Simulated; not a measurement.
The system is CuO2.

```
Cu O
1.0
     1.41261   -5.21075    0.00000
     1.41261    5.21075    0.00000
     0.00000    0.00000    4.34342
Cu O
2 4
Direct
  0.16725 0.83275 0.75000
  0.83275 0.16725 0.25000
  0.78897 0.21103 0.75000
  0.21103 0.78897 0.25000
  0.55149 0.44851 0.75000
  0.44851 0.55149 0.25000
```

The cell comes from a database or a generator and needn't be the stable form of this composition.

```yaml
Program: an electronic-structure code
Task: relaxation of cell and atoms
Functional: LDA
Potentials_or_basis: built-in PAW
Cutoff: "420 eV (not typed: the program's choice for these potentials)"
k_mesh: 10 × 10 × 6
Occupations: fermi-dirac, width 0.05 eV
Spin: no spin polarisation
```

At the start: volume 10.66 Å³/atom.

Problem. Where does the relaxation end?

Solution. It ends after 20 steps and the volume is 8.77 Å³/atom (-17.7 %); space group Cmcm (No. 63, to 0.05 Å).

Step by step:
```tsv
step	energy change (eV)	largest force (eV/Å)	volume (Å³)
1	0.0000	0.7907	63.94
2	-0.3315	0.3313	58.47
3	-0.4496	0.2460	53.59
4	-0.4614	0.1926	53.44
5	-0.4707	0.0885	53.70
6	-0.4737	0.1345	53.71
7	-0.4828	0.0360	53.24
8	-0.4891	0.0123	52.79
9	-0.4909	0.0341	52.88
10	-0.4980	0.0953	52.70
11	-0.4974	0.0859	52.85
12	-0.4998	0.0164	52.78
13	-0.4990	0.0267	52.88
14	-0.4993	0.0021	52.85
15	-0.4731	0.0039	52.85
16	-0.4761	0.0062	52.61
17	-0.4763	0.0029	52.61
18	-0.4745	0.0027	52.61
19	-0.4746	0.0002	52.60
20	-0.4745	0.0002	52.60
```

Final structure:
```
Cu O
1.0
     1.45711   -4.88015    0.00000
     1.45711    4.88015    0.00000
     0.00000    0.00000    3.69859
Cu O
2 4
Direct
  0.15623 0.84377 0.75000
  0.84377 0.15623 0.25000
  0.79408 0.20592 0.75000
  0.20592 0.79408 0.25000
  0.52807 0.47193 0.75000
  0.47193 0.52807 0.25000
```

Caveat: the volume moved by over 15 %; the plane-wave basis is chosen anew once the cell has moved, so the energies of steps on either side of that aren't comparable; the pressure holds a Pulay correction of +1.4 GPa for the finite cutoff; the run has no spin polarisation; the PAW data sets come from PBE, with cores solved anew for the run's functional, which leaves a small shift of forces and pressure.

Time and hardware: a run of the LDA cell relaxation behind this (6 atoms in its input) needed 3.8 min (wall time) on 2 threads of Arm Neoverse V1, with a peak memory of 0.52 GiB. Launch command: `dft run input.yaml --threads 2 --pin off --max-ram 5632MiB --backend cpu --events-out ev --progress --plain --runs-dir out`. The host was shared, and the program was a development build.
